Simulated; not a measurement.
**HfC: stress in a strained cell**

HfC is deformed so: equal xx and yy strain of -1 %. What stress and forces result, by LAPW, PAW and all-electron datasets made for the crystal?

Program: an electronic-structure code. Level of theory: DFT LDA, scalar-relativistic. These are calculated values, not measurements.

**1. The structure to begin with**

It takes space group Fm-3m (No. 225, cubic). The conventional cell has a = 4.650 Å, b = 4.650 Å, c = 4.650 Å, α = 90.00°, β = 90.00°, γ = 90.00°. Around Hf (site symmetry m-3m) lie 6 C at 2.33 Å. C (site symmetry m-3m) is surrounded by 6 Hf at 2.33 Å.

Structure file:

```cif
data_structure
_symmetry_space_group_name_H-M 'Fm-3m'
_symmetry_Int_Tables_number 225
_cell_length_a 4.6500
_cell_length_b 4.6500
_cell_length_c 4.6500
_cell_angle_alpha 90.000
_cell_angle_beta 90.000
_cell_angle_gamma 90.000
_cell_volume 100.54
loop_
_atom_site_label
_atom_site_type_symbol
_atom_site_symmetry_multiplicity
_atom_site_Wyckoff_symbol
_atom_site_fract_x
_atom_site_fract_y
_atom_site_fract_z
_atom_site_occupancy
Hf1 Hf 4 b 0.50000 0.00000 0.00000 1
C1 C 4 a 0.00000 0.00000 0.00000 1
```

The file gives the conventional cell by its symmetry; the runs use the cell typed in the input.

Atoms are numbered in the order of the input: Hf1, C2.

**2. The deformed structure**

Space group Fm-3m before, I4/mmm after.

**3. All-electron LAPW**

The input, input.yaml:

```yaml
crystal:
  lattice:
    - [0.0, 2.30175, 2.325]
    - [2.30175, 0.0, 2.325]
    - [2.30175, 2.30175, 0.0]
  atoms:
    - { symbol: Hf, position: [0.5, 0.5, 0.5] }
    - { symbol: C, position: [0.0, 0.0, 0.0] }
kpoints:
  mp_grid: { grid: [12, 12, 12] }
  band_path:
    path:
      - [0.0, 0.0, 0.0]
      - [0.0, 0.5, 0.5]
      - [0.25, 0.75, 0.5]
      - [0.0, 0.5, 0.0]
      - [0.0, 0.0, 0.0]
      - [0.5, 0.5, 0.0]
      - [0.3725125, 0.6274875, 0.0]
      - [-0.3725125, 0.3725125, 0.0]
      - [0.0, 0.0, 0.0]
    npoints: 5
scf:
  occupations: { method: fermi_dirac, width: 0.05 }
hamiltonian:
  xc: lda
  pseudopotentials: { kind: all_electron, lapw: { basis_error: 0.00025 } }
output:
  forces: true
  stress: true
  eigenvalues: true
```

Launch:

```sh
$ dft run input.yaml --threads 1 --pin off --max-ram 3072MiB --backend cpu --events-out ev --progress --plain --runs-dir out
```

Log:

```text
LAPW: plane waves up to 9.743 Å⁻¹, error target 2.5e-4 eV per atom; small_component_spin mean_spin; C in spheres of 0.951 Å, 6 of its electrons in bands, Dirac shells []; Hf in spheres of 1.350 Å, 42 of its electrons in bands, Dirac shells []
Engine: dft
Pseudopotentials: kind: all_electron
Pseudopotential: Hf, LAPW, valence charge 42, Koelling and Harmon's equation, gaussian nucleus
Pseudopotential: C, LAPW, valence charge 6, Koelling and Harmon's equation, gaussian nucleus
Functional definition: SPW92
  exchange = slater_x
  correlation = pw_c
Crystal: 2 atoms, lattice volume = 24.636 Å³
Basis set: ecut = 361.68006223198825 eV, 363 PW (Γ), exchange–correlation at level 2
Bands: 29, of which v1, the nominal top of the filled ones, is band 24 counted from 1 (23 counted from 0)
Symmetry: 16 space group operations
Space group: I4/mmm (ITA 139), of the structure as read, at distance tolerance 2.9e-5 Å
k-points: 163 of 1728
Non-local potential: Hf, projectors of the file, none
Non-local potential: C, projectors of the file, none
Initial density: superposition of atomic densities (chi_scale 0.1, normalization cell, long waves kept (reshape's long-wave potential 0.00 eV rms))
Initial wavefunctions: plane waves of lowest kinetic energy (no species holds an atomic orbital)
Functional: x = slater, c = lda
iter 1 solved again at ethr=1.23e-2 eV; its pass at ethr=1.00e-1 eV (dr2=5.91e0 eV) is discarded
SCF iter   1: F=—  HF=-411038.904202 eV  |F-HF|=—  |Δ(HF+E_count)|=         —  Δρ=1.31e-1  dr2=5.91e0  ethr=1.23e-2  ⟨swp⟩=2.0  Hψ=28300  notcnv=0
preconditioner: auto → Kerker (q_TF=auto, 3.049 Å⁻¹)  [metal: Δε(μ)=0.031 eV  Ē_g=18.126 eV  σ=0.050 eV  W_gap=0.15  n_scr=14 (ndim 8)  ℏωp=39.6 eV  f_vac=0.000  D(μ)=0.09/eV (n_scr^D=0)]
iter 2 solved again at ethr=5.10e-4 eV; its pass at ethr=1.23e-2 eV (dr2=2.45e-1 eV) is discarded
SCF iter   2: F=—  HF=-411036.982610 eV  |F-HF|=—  |Δ(HF+E_count)|=    1.92e0  Δρ=2.92e-2  dr2=2.44e-1  ethr=5.10e-4  ⟨swp⟩=2.0  Hψ=24072  notcnv=0
SCF iter   3: F=—  HF=-411036.942225 eV  |F-HF|=—  |Δ(HF+E_count)|=         —  Δρ=2.85e-2  dr2=2.87e-1  ethr=5.09e-4  ⟨swp⟩=2.0  Hψ=14809  notcnv=0
the basis was enlarged: its passes take 430.8 KiB over the memory plan, 1 of 1 planned eigensolver slots
SCF iter   4: F=—  HF=-411036.936131 eV  |F-HF|=—  |Δ(HF+E_count)|=   6.09e-3  Δρ=1.66e-2  dr2=1.01e-1  ethr=5.09e-4  ⟨swp⟩=2.0  Hψ=13406  notcnv=0
SCF iter   5: F=—  HF=-411036.882614 eV  |F-HF|=—  |Δ(HF+E_count)|=   5.35e-2  Δρ=3.76e-3  dr2=4.33e-3  ethr=2.10e-4  ⟨swp⟩=2.3  Hψ=14745  notcnv=0
SCF iter   6: F=—  HF=-411036.880809 eV  |F-HF|=—  |Δ(HF+E_count)|=   1.81e-3  Δρ=1.24e-3  dr2=5.41e-4  ethr=9.02e-6  ⟨swp⟩=2.0  Hψ=14207  notcnv=0
SCF iter   7: F=—  HF=-411036.880750 eV  |F-HF|=—  |Δ(HF+E_count)|=   5.88e-5  Δρ=5.05e-4  dr2=8.33e-5  ethr=1.13e-6  ⟨swp⟩=2.0  Hψ=14211  notcnv=0
SCF iter   8: F=—  HF=-411036.880749 eV  |F-HF|=—  |Δ(HF+E_count)|=   1.02e-6  Δρ=1.55e-4  dr2=7.34e-6  ethr=1.74e-7  ⟨swp⟩=2.0  Hψ=14209  notcnv=0
SCF iter   9: F=—  HF=-411036.880746 eV  |F-HF|=—  |Δ(HF+E_count)|=   2.85e-6  Δρ=4.63e-5  dr2=6.12e-7  ethr=1.53e-8  ⟨swp⟩=2.3  Hψ=14355  notcnv=0
SCF iter  10: F=-411036.880746 eV  HF=-411036.880746 eV  |F-HF|=5.18e-8  |Δ(HF+E_count)|=   1.27e-7  Δρ=1.37e-5  dr2=5.29e-8  ethr=1.28e-9  ⟨swp⟩=2.3  Hψ=14345  notcnv=0
SCF 1 converged in 10 iterations: F = -411036.880746 eV  dr2 = 5.29e-8
NSCF: frozen V_eff on 41 k-points
SCF converged after 10 iterations
Free energy (F): -411036.880746 eV
Harris-Foulkes:  -411036.880746 eV  (|F-HF|=5.18e-8)
Internal energy: -411036.878264 eV  (E = F + TS)
E sigma→0 (E₀):  -411036.879505 eV
Entropy (-TS):   -0.002483 eV (-1.241 meV/atom)
Fermi energy:    20.621003 eV
--- Per-component energies (eV) ---
  E_band       = -4256.120321
  E_kinetic    = 457109.034291
  E_xc         = -8308.719044
  E_electrostatic = -859837.193511  (all electrons and nuclei)
  E_smearing   = -0.002483  (= −TS)
  E_closure    = 0.000000  (closes the sum)
  E_atoms      = -411016.586406  (free atoms, spherical and without spin; not in F)
  Σ components = -411036.880746   (vs F -411036.880746, Δ=0.00e0)
  Basis errors (estimates in eV, not in F): energy 8.8e-5 per atom: plane waves 7.9e-5 (4.5e-5 summed), levels above the bands 1.4e-64, relativity 5.8e-9, radial functions 8.3e-6, core shells 1.7e-7; eigenvalues (radial functions only) 1.1e-6; not estimated: angular momenta, meshes, grids; target (lapw.basis_error) 2.5e-4; muffin-tin radii C 0.951 Å, Hf 1.350 Å
--- Forces (eV/Å), atoms counted from 1 ---
  atom   1  Hf    -0.00000000     0.00000000    -0.00000000
  atom   2  C      0.00000000     0.00000000    -0.00000000
  max |Σ_I F_I| component: 1.26e-29 eV/Å
--- Stress (GPa, compression-positive) ---
       -5.894241       0.000000       0.000000
        0.000000      -5.894241       0.000000
        0.000000       0.000000      -9.953326
  P = ⅓ Tr σ = -7.2473 GPa (-72.473 kbar)
--- Band table (eV; the first three rows and the last of 163) ---
  k-point 0: bands = ["-351.0885", "-351.0835", "-351.0835", "-241.1032", "-179.4722", "-179.4722", "-179.4680", "-179.4568", "-179.4513", "-40.4292", "-8.8913", "-8.8813", "-8.8813", "8.2976", "9.5577", "9.5612", "9.5658", "9.5658", "9.6519", "9.6530", "9.6530", "21.6378", "21.6922", "21.6922", "21.7895", "21.8980", "21.8980", "23.8590", "24.0044"]
  k-point 1: bands = ["-351.0885", "-351.0835", "-351.0835", "-241.1032", "-179.4722", "-179.4722", "-179.4680", "-179.4568", "-179.4513", "-40.4262", "-8.9377", "-8.8930", "-8.8860", "8.4738", "9.5604", "9.5655", "9.5700", "9.5701", "9.6482", "9.6488", "9.6529", "20.5088", "20.8067", "20.8620", "22.1847", "22.2325", "22.6169", "24.7144", "24.8628"]
  k-point 2: bands = ["-351.0885", "-351.0835", "-351.0835", "-241.1032", "-179.4722", "-179.4722", "-179.4680", "-179.4568", "-179.4513", "-40.4180", "-9.0786", "-8.9082", "-8.8986", "8.9563", "9.5680", "9.5789", "9.5819", "9.6016", "9.6377", "9.6379", "9.6533", "19.0490", "19.7085", "19.7561", "22.7389", "22.7711", "23.1254", "26.3213", "26.4867"]
  k-point 162: bands = ["-351.0885", "-351.0835", "-351.0835", "-241.1032", "-179.4722", "-179.4722", "-179.4680", "-179.4568", "-179.4513", "-40.3707", "-9.5338", "-9.1262", "-9.1262", "9.5946", "9.5955", "9.5955", "9.6197", "9.6228", "9.6237", "9.6237", "10.2120", "17.9756", "18.6792", "20.6113", "20.6113", "25.9053", "27.3281", "27.3281", "29.0977"]
```

Run time: 38 s. Hardware: 1 thread of Intel Xeon Platinum 8488C (Sapphire Rapids), shared host; peak memory 0.71 GiB.

In short: pressure -7.25 GPa; no gap.

**4. PAW with frozen cores**

The input, input.yaml:

```yaml
crystal:
  lattice:
    - [0.0, 2.30175, 2.325]
    - [2.30175, 0.0, 2.325]
    - [2.30175, 2.30175, 0.0]
  atoms:
    - { symbol: Hf, position: [0.5, 0.5, 0.5] }
    - { symbol: C, position: [0.0, 0.0, 0.0] }
kpoints:
  mp_grid: { grid: [12, 12, 12] }
scf:
  occupations: { method: fermi_dirac, width: 0.05 }
hamiltonian:
  xc: lda
  pseudopotentials: { kind: paw }
output:
  forces: true
  stress: true
  eigenvalues: true
  efg: { contact_densities: true }
  write_density: true
  write_potential: true
  elf: true
  volumetric_format: npy
```

Launch:

```sh
$ dft run input.yaml --threads 1 --pin off --max-ram 3072MiB --backend cpu --events-out ev --progress --plain --runs-dir out
```

Log:

```text
Hf: output.efg is read without spin–orbit coupling, which moves field gradients at and beside such atoms by some per cent and up to a factor of two; PAW files take it under magnetization.noncollinear and magnetization.spin_orbit
[... 1 set-up line as earlier in the session ...]
Pseudopotentials: kind: paw
Pseudopotential: Hf, paw, valence charge 26, recommended cutoff 420 eV (normal)
Pseudopotential: C, paw, valence charge 4, recommended cutoff 420 eV (normal)
[... 3 set-up lines as earlier in the session ...]
Crystal: 2 atoms, lattice volume = 24.636 Å³
Basis set: ecut = 420 eV, 531 PW (Γ)
Bands: 19, of which v1, the nominal top of the filled ones, is band 15 counted from 1 (14 counted from 0)
[... 2 set-up lines as earlier in the session ...]
k-points: 163 of 1728
Non-local potential: Hf, projectors of the file, l = 0: 3, l = 1: 2, l = 2: 2, l = 3: 3
Non-local potential: C, projectors of the file, l = 0: 2, l = 1: 2, l = 2: 1
PAW form: soft (Blöchl's): semilocal exchange-correlation on the pseudo side does not see the compensation charge
PAW frozen core: Hf, regenerated for the run's functional, and the local potential with it (the file was generated under x = pbe(κ = 0.804, μ = 0.2195149727645171), c = pbe(β = 0.06672455060314922))
PAW frozen core: C, regenerated for the run's functional, and the local potential with it (the file was generated under x = pbe(κ = 0.804, μ = 0.2195149727645171), c = pbe(β = 0.06672455060314922))
PAW one-centre angular grid: Hf, 590 points (default); XC on 64 Gauss nodes
PAW one-centre angular grid: C, 110 points (default); XC on 64 Gauss nodes
Initial density: superposition of atomic densities (neutral atoms: chi_scale 0, normalization atom), corrected by the library's trained network
Initial wavefunctions: pseudopotential atomic-orbital guess
[... 1 set-up line as earlier in the session ...]
SCF iter   1: F=—  HF=-15721.864193 eV  |F-HF|=—  |Δ(HF+E_count)|=         —  Δρ=8.21e-3  dr2=1.99e-2  ethr=1.77e-3  ⟨swp⟩=5.2  Hψ=12964  notcnv=0
preconditioner: auto → Kerker (q_TF=auto, 2.819 Å⁻¹)  [metal: Δε(μ)=0.041 eV  Ē_g=18.169 eV  σ=0.050 eV  W_gap=0.20  n_scr=14 (ndim 8)  ℏωp=39.6 eV  f_vac=0.000  D(μ)=0.32/eV (n_scr^D=0)]
SCF iter   2: F=—  HF=-15721.859810 eV  |F-HF|=—  |Δ(HF+E_count)|=   4.38e-3  Δρ=3.62e-3  dr2=2.32e-3  ethr=6.63e-5  ⟨swp⟩=2.0  Hψ=5029  notcnv=0
SCF iter   3: F=—  HF=-15721.859399 eV  |F-HF|=—  |Δ(HF+E_count)|=   4.10e-4  Δρ=1.49e-3  dr2=3.40e-4  ethr=7.72e-6  ⟨swp⟩=2.0  Hψ=4803  notcnv=0
SCF iter   4: F=—  HF=-15721.859201 eV  |F-HF|=—  |Δ(HF+E_count)|=   1.98e-4  Δρ=8.61e-4  dr2=8.04e-5  ethr=1.13e-6  ⟨swp⟩=2.1  Hψ=4926  notcnv=0
SCF iter   5: F=—  HF=-15721.859189 eV  |F-HF|=—  |Δ(HF+E_count)|=   1.17e-5  Δρ=1.50e-4  dr2=2.26e-6  ethr=2.68e-7  ⟨swp⟩=2.0  Hψ=5532  notcnv=0
SCF iter   6: F=—  HF=-15721.859187 eV  |F-HF|=—  |Δ(HF+E_count)|=   1.99e-6  Δρ=3.46e-5  dr2=2.21e-7  ethr=7.54e-9  ⟨swp⟩=3.5  Hψ=6660  notcnv=0
SCF iter   7: F=—  HF=-15721.859187 eV  |F-HF|=—  |Δ(HF+E_count)|=   4.79e-7  Δρ=1.48e-5  dr2=4.10e-8  ethr=3.33e-10  ⟨swp⟩=10.5  Hψ=24031  notcnv=0
SCF iter   8: F=-15721.859187 eV  HF=-15721.859187 eV  |F-HF|=2.06e-8  |Δ(HF+E_count)|=   4.09e-8  Δρ=5.53e-6  dr2=5.16e-9  ethr=1.37e-10  ⟨swp⟩=9.3  Hψ=21608  notcnv=0
SCF 1 converged in 8 iterations: F = -15721.859187 eV  dr2 = 5.16e-9
SCF converged after 8 iterations
Free energy (F): -15721.859187 eV
Harris-Foulkes:  -15721.859187 eV  (|F-HF|=2.06e-8)
Internal energy: -15721.856709 eV  (E = F + TS)
E sigma→0 (E₀):  -15721.857948 eV
Entropy (-TS):   -0.002478 eV (-1.239 meV/atom)
Fermi energy:    20.255296 eV
--- Per-component energies (eV) ---
  E_band       = 116.159988
  E_kinetic    = 512.993288
  E_local      = -4949.026265  (includes V_loc(G=0)·N_el)
  E_nonlocal   = -1204.264113
  E_hartree    = 2338.636245
  E_xc         = -346.407324
  E_vxc        = -327.447061  (∫ρ·V_xc dr)
  E_paw        = -6777.552156  (= ΣΔE_a)
  E_vpaw       = 1406.637691  (= ΣTr[D̂ρ^β])
  E_aug_tail   = 0.000006  (compensation charges beyond the density's cutoff)
  E_ewald      = -5298.756466
  E_core_change = 2.520075  (= ΣΔE_core)
  E_smearing   = -0.002478  (= −TS)
  E_closure    = 0.000000  (closes the sum)
  Σ components = -15721.859187   (vs F -15721.859187, Δ=0.00e0)
--- Forces (eV/Å), atoms counted from 1 ---
  atom   1  Hf     0.00000000    -0.00000000    -0.00000000
  atom   2  C     -0.00000000     0.00000000     0.00000000
  max |Σ_I F_I| component: 4.89e-29 eV/Å
--- Stress (GPa, compression-positive) ---
       -5.978929       0.000000       0.000000
        0.000000      -5.978929       0.000000
        0.000000       0.000000     -10.039153
  P = ⅓ Tr σ = -7.3323 GPa (-73.323 kbar)
--- PAW observables at the nuclei: V_zz in 10²¹ V/m², potentials from the cell's mean, atoms counted from 1 ---
  atom   1  Hf V_zz =    +3.895555   η = 0.0000   by run symmetry: allowed
            electrostatic potential = -14185.370098 V   contact ρ = 7500167.846565 e/Å³
  atom   2  C  V_zz =    +0.137073   η = 0.0000   by run symmetry: allowed
            electrostatic potential = -427.908314 V   contact ρ = 852.712671 e/Å³
--- Band table (eV; the first three rows and the last of 163) ---
  k-point 0: bands = ["-40.8000", "-9.2606", "-9.2502", "-9.2502", "7.9325", "9.1851", "9.1895", "9.1945", "9.1945", "9.2798", "9.2809", "9.2809", "21.2681", "21.3223", "21.3223", "21.4272", "21.5355", "21.5355", "23.4955"]
  k-point 1: bands = ["-40.7970", "-9.3068", "-9.2622", "-9.2548", "8.1087", "9.1878", "9.1938", "9.1987", "9.1988", "9.2761", "9.2767", "9.2808", "20.1429", "20.4397", "20.4951", "21.8211", "21.8690", "22.2514", "24.3503"]
  k-point 2: bands = ["-40.7888", "-9.4475", "-9.2773", "-9.2674", "8.5909", "9.1954", "9.2073", "9.2106", "9.2305", "9.2657", "9.2658", "9.2813", "18.6833", "19.3424", "19.3900", "22.3750", "22.4072", "22.7596", "25.9571"]
  k-point 162: bands = ["-40.7414", "-9.9026", "-9.4948", "-9.4948", "9.2226", "9.2238", "9.2238", "9.2471", "9.2510", "9.2520", "9.2520", "9.8485", "17.6112", "18.3173", "20.2448", "20.2448", "25.5408", "26.9623", "26.9623"]
```

Wall time 6.4 s (1 thread of Intel Xeon Platinum 8488C (Sapphire Rapids), shared host); peak memory 0.47 GiB.

Result: pressure -7.33 GPa; no gap; Vzz Hf1 3.90 (η = 0.00), C2 0.14 (η = 0.00) (10²¹ V/m²).

The fields are shown in the conventional cell of this run's space group, carried over from its grid by interpolation.

Density in a lattice plane of the grid's cell (edges 3.26 and 4.65 Å, at 0.000 of the third edge), which holds Hf and C.

Values in e/Å³, 12 rows by 8 columns:
```
 1.61  1.23  0.54  0.24  0.17  0.24  0.54  1.23
 0.77  0.59  0.32  0.18  0.14  0.18  0.32  0.59
 0.50  0.37  0.21  0.14  0.12  0.14  0.21  0.37
 2.85  1.48  0.33  0.15  0.14  0.15  0.33  1.48
18.59  9.07  1.21  0.21  0.17  0.21  1.21  9.07
32.81 17.34  2.17  0.26  0.19  0.26  2.17 17.34
18.59  9.07  1.21  0.21  0.17  0.21  1.21  9.07
 2.85  1.48  0.33  0.15  0.14  0.15  0.33  1.48
 0.50  0.37  0.21  0.14  0.12  0.14  0.21  0.37
 0.77  0.59  0.32  0.18  0.14  0.18  0.32  0.59
 1.61  1.23  0.54  0.24  0.17  0.24  0.54  1.23
 1.69  1.59  0.68  0.28  0.19  0.28  0.68  1.59
```
Columns run along the first of these edges and rows up along the second, over one cell in 8 and 12 even steps from the bottom left corner. Atoms in the plane (fractional): Hf at (0.00, 0.50), C at (0.00, 0.00).

ELF in the same plane.

Values, 12 rows by 8 columns:
```
0.49 0.74 0.77 0.44 0.21 0.44 0.77 0.74
0.77 0.75 0.63 0.35 0.20 0.35 0.63 0.75
0.23 0.21 0.20 0.21 0.20 0.21 0.20 0.21
0.62 0.43 0.11 0.11 0.20 0.11 0.11 0.43
0.85 0.82 0.37 0.10 0.21 0.10 0.37 0.82
0.76 0.85 0.54 0.11 0.21 0.11 0.54 0.85
0.85 0.82 0.37 0.10 0.21 0.10 0.37 0.82
0.62 0.43 0.11 0.11 0.20 0.11 0.11 0.43
0.23 0.21 0.20 0.21 0.20 0.21 0.20 0.21
0.77 0.75 0.63 0.35 0.20 0.35 0.63 0.75
0.49 0.74 0.77 0.44 0.21 0.44 0.77 0.74
0.01 0.54 0.79 0.47 0.21 0.47 0.79 0.54
```
Columns run along the first of these edges and rows up along the second, over one cell in 8 and 12 even steps from the bottom left corner. Atoms in the plane (fractional): Hf at (0.00, 0.50), C at (0.00, 0.00).

Both are smooth fields of the valence electrons: close to the nuclei they are not physical.

Maxima of ELF outside the ion cores: 0.80 in the shell around C, 0.7 Å from C.

[end of part 1 of 2]
